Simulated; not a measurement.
# InSb: a line through a two-coordinate scan, part 2 of 2

How does the energy of InSb (Pmm2, No. 25; 2 atoms in the cell) vary with volume per atom at fixed shape, at shift of Sb2 along [0 0 1] = 0.05 Å?

DFT PBE, scalar-relativistic, plane waves, PAW.

### 6 Changing settings: mp_grid.grid [18, 10, 18], chi_scale 0.0

Input file input.yaml:

```yaml
crystal:
  lattice:
    - [3.063173456, 0.0, 0.0]
    - [0.0, 6.1778324077, 0.0]
    - [0.0, 0.0, 3.0631313485]
  atoms:
    - { symbol: In, position: [0.0, 0.0, 0.1241832772] }
    - { symbol: Sb, position: [0.0, 0.5, 0.1419934831] }
basis:
  ecutwfc: 420
kpoints:
  mp_grid: { grid: [18, 10, 18] }
hamiltonian:
  xc: pbe
  pseudopotentials: { kind: paw, paw: { folder: soft_1 } }
scf:
  occupations: { method: gaussian, width: 0.15 }
  initial_density: { chi_scale: 0.0 }
output:
  forces: true
  eigenvalues: true
  stress: true
```

On the command line:

```bash
> dft run input.yaml --threads 2 --pin off --max-ram 4096MiB --backend cpu --events-out ev --progress --plain --runs-dir out
```

Standard output:

```text
Warning: RAYON_NUM_THREADS=2 ignored (pool sized by the plan → 2); use --threads N
Engine: dft, aarch64-unknown-linux-gnu
Pseudopotentials: kind: paw
Pseudopotential: In, paw, valence charge 13, recommended cutoff 420 eV (normal), <dir>
Pseudopotential: Sb, paw, valence charge 15, recommended cutoff 420 eV (normal), <dir>
Functional definition: PBE
  parameter kappa = 0.804
  parameter beta = 0.06672455060314922
  exchange = pbe_x(kappa = kappa, mu = beta*pi^2/3)
  correlation = pbe_c(beta = beta)
Crystal: 2 atoms, lattice volume = 57.966 Å³
Basis set: ecut = 420 eV, 1157 PW (Γ), exchange–correlation on 48×90×48 points (8 copies of the dense FFT grid, shifted against one another)
Bands: 18, of which v1, the nominal top of the filled ones, is band 14 counted from 1 (13 counted from 0)
Symmetry: 4 space group operations
Space group: Pmm2 (ITA 25), of the structure as read, at distance tolerance 3.9e-5 Å
k-points: 600 of 3240 (time reversal used)
Non-local potential: In, projectors of the file, l = 0: 2, l = 1: 2, l = 2: 2, l = 3: 1
Non-local potential: Sb, projectors of the file, l = 0: 2, l = 1: 2, l = 2: 2, l = 3: 1
PAW form: soft (Blöchl's): semilocal exchange-correlation on the pseudo side does not see the compensation charge
PAW one-centre angular grid: In, 590 points (default); XC on 64 Gauss nodes
PAW one-centre angular grid: Sb, 590 points (default); XC on 64 Gauss nodes
Initial density: superposition of atomic densities (chi_scale 0, normalization cell)
Initial wavefunctions: pseudopotential atomic-orbital guess
Functional: x = pbe(κ = 0.804, μ = 0.2195149727645171), c = pbe(β = 0.06672455060314922)
SCF iter   1: F=—  HF=-12082.370635 eV  |F-HF|=—  |Δ(HF+E_count)|=         —  Δρ=1.31e-2  dr2=9.94e-2  ethr=3.10e-3  ⟨swp⟩=5.8  Hψ=55547  notcnv=0
preconditioner: auto → Kerker (q_TF=auto, 2.417 Å⁻¹)  [metal: Δε(μ)=0.024 eV  Ē_g=13.649 eV  σ=0.150 eV  W_gap=0.09  n_scr=16 (ndim 8)  ℏωp=20.7 eV  f_vac=0.000  D(μ)=1.19/eV (n_scr^D=2)]
SCF iter   2: F=—  HF=-12082.357396 eV  |F-HF|=—  |Δ(HF+E_count)|=   1.32e-2  Δρ=8.59e-3  dr2=3.56e-2  ethr=3.55e-4  ⟨swp⟩=1.6  Hψ=17687  notcnv=0
SCF iter   3: F=—  HF=-12082.360386 eV  |F-HF|=—  |Δ(HF+E_count)|=   2.99e-3  Δρ=2.07e-3  dr2=2.06e-3  ethr=1.27e-4  ⟨swp⟩=2.4  Hψ=19042  notcnv=0
SCF iter   4: F=—  HF=-12082.360901 eV  |F-HF|=—  |Δ(HF+E_count)|=   5.16e-4  Δρ=4.37e-4  dr2=2.37e-4  ethr=7.37e-6  ⟨swp⟩=2.6  Hψ=18242  notcnv=0
SCF iter   5: F=—  HF=-12082.360938 eV  |F-HF|=—  |Δ(HF+E_count)|=   3.66e-5  Δρ=1.82e-4  dr2=4.79e-5  ethr=8.47e-7  ⟨swp⟩=2.2  Hψ=18309  notcnv=0
SCF iter   6: F=—  HF=-12082.360949 eV  |F-HF|=—  |Δ(HF+E_count)|=   1.10e-5  Δρ=5.12e-5  dr2=2.53e-6  ethr=1.71e-7  ⟨swp⟩=2.0  Hψ=12888  notcnv=0  defer=3
SCF iter   7: F=-12082.360949 eV  HF=-12082.360949 eV  |F-HF|=2.77e-9  |Δ(HF+E_count)|=   5.69e-7  Δρ=9.97e-6  dr2=7.83e-8  ethr=3.57e-10  ⟨swp⟩=5.6  Hψ=58189  notcnv=0
SCF 1 converged in 7 iterations: F = -12082.360949 eV  dr2 = 7.83e-8
SCF converged after 7 iterations
Free energy (F): -12082.360949 eV
Harris-Foulkes:  -12082.360949 eV  (|F-HF|=2.77e-9)
Internal energy: -12082.346748 eV  (E = F + TS)
E sigma→0 (E₀):  -12082.353849 eV
Entropy (-TS):   -0.014201 eV (-7.101 meV/atom)
Fermi energy:    9.642168 eV
--- Per-component energies (eV) ---
  E_band       = -200.776825
  E_kinetic    = 379.311105
  E_local      = -2664.017110  (includes V_loc(G=0)·N_el)
  E_nonlocal   = 716.146729
  E_hartree    = 1089.475943
  E_xc         = -242.182975
  E_vxc        = -180.499982  (∫ρ·V_xc dr)
  E_paw        = -8750.641828  (= ΣΔE_a)
  E_vpaw       = -630.659104  (= ΣTr[D̂ρ^β])
  E_aug_tail   = 0.000276  (compensation charges beyond the density's cutoff)
  E_ewald      = -2610.438888
  E_smearing   = -0.014201  (= −TS)
  E_closure    = 0.000000  (closes the sum)
  Σ components = -12082.360949   (vs F -12082.360949, Δ=0.00e0)
--- Forces (eV/Å), atoms counted from 1 ---
  atom   1  In     0.00000000    -0.00000000     0.00111315
  atom   2  Sb     0.00000000     0.00000000    -0.00111467
  max |Σ_I F_I| component: 1.51e-6 eV/Å
--- Stress (GPa, compression-positive) ---
        1.374167      -0.000000       0.000000
       -0.000000       0.831011      -0.000000
        0.000000      -0.000000       1.382734
  P = ⅓ Tr σ = 1.1960 GPa (11.960 kbar)
--- Band table (eV; the first three rows and the last of 600) ---
  k-point 0: bands = ["-19.4460", "-19.3180", "-19.2467", "-19.2395", "-19.2395", "-5.3100", "-5.0886", "-4.7172", "-4.7171", "-4.6262", "-1.9552", "2.7967", "5.0446", "13.9518", "13.9537", "14.8918", "17.7518", "18.2438"]
  k-point 1: bands = ["-19.4421", "-19.3164", "-19.2482", "-19.2413", "-19.2394", "-5.2988", "-5.0820", "-4.7249", "-4.7165", "-4.6319", "-1.9078", "2.8453", "5.0932", "13.3199", "13.9997", "14.9432", "17.8551", "18.0397"]
  k-point 2: bands = ["-19.4311", "-19.3111", "-19.2526", "-19.2463", "-19.2390", "-5.2691", "-5.0605", "-4.7470", "-4.7147", "-4.6484", "-1.7658", "2.9917", "5.2373", "12.0270", "14.1416", "15.0937", "16.5523", "18.2483"]
  k-point 599: bands = ["-19.3597", "-19.2906", "-19.2905", "-19.2164", "-19.1687", "-5.0972", "-4.9254", "-4.9253", "-4.7274", "-4.4291", "3.6499", "7.0109", "7.0122", "8.1190", "9.9547", "9.9563", "12.7807", "14.3019"]
```

Wall time 32 s (2 threads of Arm Neoverse V1, shared host); peak memory 0.81 GiB.

| run | ending | energy change | pressure (GPa) | gap (eV) | force (eV/Å) | cycles | time |
| --- | --- | --- | --- | --- | --- | --- | --- |
| step 5 | converged | 0 | 1.2 | 0.00 | 0.00 | 8 | 17 s |
| variant | converged | -4.6 meV/atom | 1.2 | 0.00 | 0.00 | 7 | 32 s |

Changing the k-point mesh and start moves the energy by -4.6 meV/atom. The energy is not variational in the mesh, so the sign tells nothing. The other settings changed steer the path, not the converged energy, so the shift is the mesh's. Cost: 7 SCF cycles against 8, 32 s against 17 s.

### 7 Point (0.05 Å, 29.78 Å³)

Input file input.yaml:

```yaml
crystal:
  lattice:
    - [3.0908962324, 0.0, 0.0]
    - [0.0, 6.2337439221, 0.0]
    - [0.0, 0.0, 3.0908537438]
  atoms:
    - { symbol: In, position: [0.0, 0.0, 0.1241832772] }
    - { symbol: Sb, position: [0.0, 0.5, 0.1419934831] }
basis:
  ecutwfc: 420
kpoints:
  mp_grid: { grid: [14, 8, 14] }
hamiltonian:
  xc: pbe
  pseudopotentials: { kind: paw, paw: { folder: soft_1 } }
scf:
  occupations: { method: gaussian, width: 0.15 }
output:
  forces: true
  stress: true
  eigenvalues: true
```

On the command line:

```bash
> dft run input.yaml --threads 2 --pin off --max-ram 4096MiB --backend cpu --events-out ev --progress --plain --runs-dir out
```

Standard output:

```text
[... 33 lines left out ...]
SCF 1 converged in 8 iterations: F = -12082.357722 eV  dr2 = 1.73e-8
SCF converged after 8 iterations
Free energy (F): -12082.357722 eV
Harris-Foulkes:  -12082.357722 eV  (|F-HF|=3.75e-10)
Internal energy: -12082.345083 eV  (E = F + TS)
E sigma→0 (E₀):  -12082.351403 eV
Entropy (-TS):   -0.012639 eV (-6.320 meV/atom)
Fermi energy:    9.299470 eV
--- Per-component energies (eV) ---
  E_band       = -210.387089
  E_kinetic    = 378.546770
  E_local      = -2700.584312  (includes V_loc(G=0)·N_el)
  E_nonlocal   = 716.021868
  E_hartree    = 1103.008456
  E_xc         = -241.890414
  E_vxc        = -180.085106  (∫ρ·V_xc dr)
  E_paw        = -8750.422316  (= ΣΔE_a)
  E_vpaw       = -630.301543  (= ΣTr[D̂ρ^β])
  E_aug_tail   = 0.000280  (compensation charges beyond the density's cutoff)
  E_ewald      = -2587.025416
  E_smearing   = -0.012639  (= −TS)
  E_closure    = -0.000000  (closes the sum)
  Σ components = -12082.357722   (vs F -12082.357722, Δ=0.00e0)
--- Forces (eV/Å), atoms counted from 1 ---
  atom   1  In     0.00000000     0.00000000     0.00228931
  atom   2  Sb     0.00000000     0.00000000    -0.00228991
  max |Σ_I F_I| component: 6.03e-7 eV/Å
--- Stress (GPa, compression-positive) ---
        0.017888       0.000000       0.000000
        0.000000      -0.039283       0.000000
        0.000000       0.000000       0.027619
  P = ⅓ Tr σ = 0.0021 GPa (0.021 kbar)
--- Band table (eV; the first three rows and the last of 320) ---
  k-point 0: bands = ["-19.8009", "-19.6725", "-19.6191", "-19.6043", "-19.6043", "-5.6324", "-5.4172", "-5.0758", "-5.0757", "-4.9939", "-2.1684", "2.5078", "4.8178", "13.4570", "13.4588", "14.4162", "17.2891", "17.7592"]
  k-point 1: bands = ["-19.7950", "-19.6700", "-19.6214", "-19.6069", "-19.6041", "-5.6152", "-5.4070", "-5.0875", "-5.0748", "-5.0026", "-2.0922", "2.5867", "4.8957", "12.5197", "13.5331", "14.4982", "16.9854", "17.6318"]
  k-point 2: bands = ["-19.7794", "-19.6619", "-19.6278", "-19.6141", "-19.6035", "-5.5735", "-5.3720", "-5.1198", "-5.0721", "-5.0270", "-1.8647", "2.8252", "5.1248", "10.7951", "13.7560", "14.7326", "15.1997", "17.8786"]
  k-point 319: bands = ["-19.7215", "-19.6506", "-19.6506", "-19.5797", "-19.5472", "-5.4302", "-5.2686", "-5.2685", "-5.0814", "-4.8088", "3.1981", "6.7015", "6.7027", "7.7013", "9.6085", "9.6102", "12.4585", "13.8415"]
```

It took 18 s on 2 threads of Arm Neoverse V1, shared host; peak memory 0.59 GiB.

That is 0.0 meV/atom from the zero.

### 8 Grid point (0.05 Å, 30.57 Å³)

input.yaml: that of step 7 with these lines changed.

```diff
@@ -2,5 +2,5 @@
   lattice:
-    - [3.0908962324, 0.0, 0.0]
-    - [0.0, 6.2337439221, 0.0]
-    - [0.0, 0.0, 3.0908537438]
+    - [3.1181262308, 0.0, 0.0]
+    - [0.0, 6.2886615977, 0.0]
+    - [0.0, 0.0, 3.1180833678]
   atoms:
```

On the command line:

```bash
> dft run input.yaml --threads 2 --pin off --max-ram 4096MiB --backend cpu --events-out ev --progress --plain --runs-dir out
```

Standard output:

```text
[... 33 lines left out ...]
SCF 1 converged in 8 iterations: F = -12082.352339 eV  dr2 = 1.87e-8
SCF converged after 8 iterations
Free energy (F): -12082.352339 eV
Harris-Foulkes:  -12082.352339 eV  (|F-HF|=7.40e-10)
Internal energy: -12082.339438 eV  (E = F + TS)
E sigma→0 (E₀):  -12082.345888 eV
Entropy (-TS):   -0.012901 eV (-6.451 meV/atom)
Fermi energy:    8.941150 eV
--- Per-component energies (eV) ---
  E_band       = -219.554873
  E_kinetic    = 377.822273
  E_local      = -2735.995202  (includes V_loc(G=0)·N_el)
  E_nonlocal   = 715.913930
  E_hartree    = 1116.187068
  E_xc         = -241.606795
  E_vxc        = -179.684397  (∫ρ·V_xc dr)
  E_paw        = -8750.227576  (= ΣΔE_a)
  E_vpaw       = -629.983407  (= ΣTr[D̂ρ^β])
  E_aug_tail   = 0.000284  (compensation charges beyond the density's cutoff)
  E_ewald      = -2564.433419
  E_smearing   = -0.012901  (= −TS)
  E_closure    = 0.000000  (closes the sum)
  Σ components = -12082.352339   (vs F -12082.352339, Δ=0.00e0)
--- Forces (eV/Å), atoms counted from 1 ---
  atom   1  In     0.00000000     0.00000000     0.00294239
  atom   2  Sb     0.00000000     0.00000000    -0.00294312
  max |Σ_I F_I| component: 7.34e-7 eV/Å
--- Stress (GPa, compression-positive) ---
       -1.088664       0.000000       0.000000
        0.000000      -1.013164       0.000000
        0.000000       0.000000      -1.079716
  P = ⅓ Tr σ = -1.0605 GPa (-10.605 kbar)
--- Band table (eV; the first three rows and the last of 320) ---
  k-point 0: bands = ["-20.1285", "-20.0066", "-19.9629", "-19.9460", "-19.9459", "-5.9499", "-5.7415", "-5.4271", "-5.4270", "-5.3532", "-2.3650", "2.2289", "4.6013", "12.9940", "12.9956", "13.9612", "16.8583", "17.2968"]
  k-point 1: bands = ["-20.1230", "-20.0044", "-19.9649", "-19.9483", "-19.9457", "-5.9338", "-5.7321", "-5.4378", "-5.4261", "-5.3613", "-2.2909", "2.3064", "4.6771", "12.0865", "13.0673", "14.0404", "16.4640", "17.1849"]
  k-point 2: bands = ["-20.1087", "-19.9970", "-19.9708", "-19.9549", "-19.9452", "-5.8943", "-5.6998", "-5.4678", "-5.4237", "-5.3841", "-2.0698", "2.5404", "4.8999", "10.4051", "13.2819", "14.2673", "14.7091", "17.4269"]
  k-point 319: bands = ["-20.0558", "-19.9881", "-19.9880", "-19.9218", "-19.8960", "-5.7579", "-5.6058", "-5.6057", "-5.4291", "-5.1791", "2.7748", "6.4187", "6.4199", "7.2984", "9.2730", "9.2749", "12.1634", "13.2543"]
```

Wall time 18 s (2 threads of Arm Neoverse V1, shared host); peak memory 0.6 GiB.

Energy on the map's scale: 2.7 meV/atom.

### 9 The run at (0.05 Å, 31.36 Å³)

input.yaml: that of step 8 with these lines changed.

```diff
@@ -2,5 +2,5 @@
   lattice:
-    - [3.1181262308, 0.0, 0.0]
-    - [0.0, 6.2886615977, 0.0]
-    - [0.0, 0.0, 3.1180833678]
+    - [3.1448908357, 0.0, 0.0]
+    - [0.0, 6.3426406644, 0.0]
+    - [0.0, 0.0, 3.1448476049]
   atoms:
```

On the command line:

```bash
> dft run input.yaml --threads 2 --pin off --max-ram 4096MiB --backend cpu --events-out ev --progress --plain --runs-dir out
```

Standard output:

```text
[... 33 lines left out ...]
SCF 1 converged in 8 iterations: F = -12082.337227 eV  dr2 = 1.93e-8
SCF converged after 8 iterations
Free energy (F): -12082.337227 eV
Harris-Foulkes:  -12082.337227 eV  (|F-HF|=1.86e-9)
Internal energy: -12082.323908 eV  (E = F + TS)
E sigma→0 (E₀):  -12082.330568 eV
Entropy (-TS):   -0.013319 eV (-6.660 meV/atom)
Fermi energy:    8.600500 eV
--- Per-component energies (eV) ---
  E_band       = -228.288740
  E_kinetic    = 377.151009
  E_local      = -2770.331362  (includes V_loc(G=0)·N_el)
  E_nonlocal   = 715.814744
  E_hartree    = 1129.031374
  E_xc         = -241.343783
  E_vxc        = -179.311121  (∫ρ·V_xc dr)
  E_paw        = -8750.037379  (= ΣΔE_a)
  E_vpaw       = -629.672931  (= ΣTr[D̂ρ^β])
  E_aug_tail   = 0.000289  (compensation charges beyond the density's cutoff)
  E_ewald      = -2542.608799
  E_smearing   = -0.013319  (= −TS)
  E_closure    = -0.000000  (closes the sum)
  Σ components = -12082.337227   (vs F -12082.337227, Δ=0.00e0)
--- Forces (eV/Å), atoms counted from 1 ---
  atom   1  In     0.00000000     0.00000000     0.00347249
  atom   2  Sb     0.00000000     0.00000000    -0.00347301
  max |Σ_I F_I| component: 5.20e-7 eV/Å
--- Stress (GPa, compression-positive) ---
       -2.026733       0.000000       0.000000
        0.000000      -1.846636       0.000000
        0.000000       0.000000      -2.018452
  P = ⅓ Tr σ = -1.9639 GPa (-19.639 kbar)
--- Band table (eV; the first three rows and the last of 320) ---
  k-point 0: bands = ["-20.4409", "-20.3250", "-20.2899", "-20.2711", "-20.2710", "-6.2538", "-6.0521", "-5.7620", "-5.7619", "-5.6955", "-2.5525", "1.9645", "4.3960", "12.5528", "12.5544", "13.5275", "16.4493", "16.8501"]
  k-point 1: bands = ["-20.4359", "-20.3229", "-20.2917", "-20.2732", "-20.2709", "-6.2386", "-6.0433", "-5.7719", "-5.7611", "-5.7031", "-2.4803", "2.0405", "4.4698", "11.6741", "12.6235", "13.6042", "15.9670", "16.7613"]
  k-point 2: bands = ["-20.4227", "-20.3162", "-20.2970", "-20.2792", "-20.2704", "-6.2013", "-6.0134", "-5.7996", "-5.7588", "-5.7243", "-2.2655", "2.2702", "4.6866", "10.0344", "12.8301", "13.8238", "14.2426", "16.9978"]
  k-point 319: bands = ["-20.3744", "-20.3094", "-20.3094", "-20.2473", "-20.2276", "-6.0714", "-5.9280", "-5.9279", "-5.7608", "-5.5316", "2.3727", "6.1508", "6.1519", "6.9146", "8.9541", "8.9562", "11.8833", "12.6998"]
```

Run time: 18 s. Hardware: 2 threads of Arm Neoverse V1, shared host; peak memory 0.61 GiB.

Energy on the map's scale: 10.3 meV/atom.

### 10 The run at (0.05 Å, 32.16 Å³)

input.yaml: that of step 9 with these lines changed.

```diff
@@ -2,5 +2,5 @@
   lattice:
-    - [3.1448908357, 0.0, 0.0]
-    - [0.0, 6.3426406644, 0.0]
-    - [0.0, 0.0, 3.1448476049]
+    - [3.1712074731, 0.0, 0.0]
+    - [0.0, 6.3957162664, 0.0]
+    - [0.0, 0.0, 3.1711638806]
   atoms:
```

On the command line:

```bash
> dft run input.yaml --threads 2 --pin off --max-ram 4096MiB --backend cpu --events-out ev --progress --plain --runs-dir out
```

Standard output:

```text
[... 33 lines left out ...]
SCF 1 converged in 8 iterations: F = -12082.313884 eV  dr2 = 1.60e-8
SCF converged after 8 iterations
Free energy (F): -12082.313884 eV
Harris-Foulkes:  -12082.313884 eV  (|F-HF|=2.45e-9)
Internal energy: -12082.300009 eV  (E = F + TS)
E sigma→0 (E₀):  -12082.306947 eV
Entropy (-TS):   -0.013875 eV (-6.937 meV/atom)
Fermi energy:    8.276116 eV
--- Per-component energies (eV) ---
  E_band       = -236.612642
  E_kinetic    = 376.529013
  E_local      = -2803.652629  (includes V_loc(G=0)·N_el)
  E_nonlocal   = 715.722793
  E_hartree    = 1141.558786
  E_xc         = -241.102846
  E_vxc        = -178.966721  (∫ρ·V_xc dr)
  E_paw        = -8749.846755  (= ΣΔE_a)
  E_vpaw       = -629.362649  (= ΣTr[D̂ρ^β])
  E_aug_tail   = 0.000289  (compensation charges beyond the density's cutoff)
  E_ewald      = -2521.508661
  E_smearing   = -0.013875  (= −TS)
  E_closure    = -0.000000  (closes the sum)
  Σ components = -12082.313884   (vs F -12082.313884, Δ=0.00e0)
--- Forces (eV/Å), atoms counted from 1 ---
  atom   1  In     0.00000000     0.00000000     0.00390535
  atom   2  Sb     0.00000000     0.00000000    -0.00390550
  max |Σ_I F_I| component: 1.44e-7 eV/Å
--- Stress (GPa, compression-positive) ---
       -2.812638       0.000000       0.000000
        0.000000      -2.555388       0.000000
        0.000000       0.000000      -2.804927
  P = ⅓ Tr σ = -2.7243 GPa (-27.243 kbar)
--- Band table (eV; the first three rows and the last of 320) ---
  k-point 0: bands = ["-20.7392", "-20.6287", "-20.6012", "-20.5808", "-20.5808", "-6.5444", "-6.3491", "-6.0811", "-6.0810", "-6.0215", "-2.7315", "1.7136", "4.2010", "12.1320", "12.1335", "13.1137", "16.0600", "16.4116"]
  k-point 1: bands = ["-20.7345", "-20.6268", "-20.6029", "-20.5827", "-20.5806", "-6.5301", "-6.3410", "-6.0903", "-6.0803", "-6.0285", "-2.6613", "1.7883", "4.2729", "11.2809", "12.2002", "13.1879", "15.4930", "16.3590"]
  k-point 2: bands = ["-20.7223", "-20.6207", "-20.6078", "-20.5882", "-20.5802", "-6.4947", "-6.3132", "-6.1160", "-6.0781", "-6.0483", "-2.4524", "2.0137", "4.4841", "9.6817", "12.3993", "13.4008", "13.7986", "16.5897"]
  k-point 319: bands = ["-20.6782", "-20.6158", "-20.6157", "-20.5574", "-20.5432", "-6.3711", "-6.2354", "-6.2353", "-6.0772", "-5.8670", "1.9903", "5.8966", "5.8977", "6.5488", "8.6508", "8.6531", "11.6171", "12.1758"]
```

Run time: 18 s. Hardware: 2 threads of Arm Neoverse V1, shared host; peak memory 0.62 GiB.

That is 22.0 meV/atom from the zero.

### 11 The line in numbers

What follows sums up all 2 parts.

```
volume per atom at fixed shape (Å³)  step  energy (meV/atom)  slope (meV/atom per Å³)  pressure (GPa)  largest force on an atom (eV/Å)
                              27.39     3               30.3                    −27.6             4.4                            0.001
                              28.19     4               12.8                    −16.9             2.7                            0.001
                              28.98     5                3.0                     −7.8             1.2                            0.001
                              29.78     7                0.0                      0.0             0.0                            0.002
                              30.57     8                2.7                      6.6            −1.1                            0.003
                              31.36     9               10.3                     12.3            −2.0                            0.003
                              32.16    10               22.0                     17.0            −2.7                            0.004
```

Energies count from the relaxed crystal. Slopes come from the forces (and the stress, where the cell changes), not from differences of energies.

| run | outcome |
| --- | --- |
| step 6, run with mp_grid.grid [18, 10, 18], chi_scale 0.0 (against step 5) | -4.6 meV/atom |

In words: The lowest point computed on the line is at 29.78 Å³, 0.0 meV/atom from the zero. A fit to energies and slopes at the lowest point and its two neighbours puts the minimum at 29.777 Å³, with a curvature of about 9 meV/atom per (Å³)². V·d²E/dV² there is about 43 GPa, a bulk modulus under this line's constraint. The highest point computed, at 27.39 Å³, lies 30.3 meV/atom above the lowest. This is one cut through a surface in two coordinates; the map's lowest point lies off it. With the other coordinates free, the energies away from the reference would be the same or lower. The runs treat Sb without spin-orbit coupling.
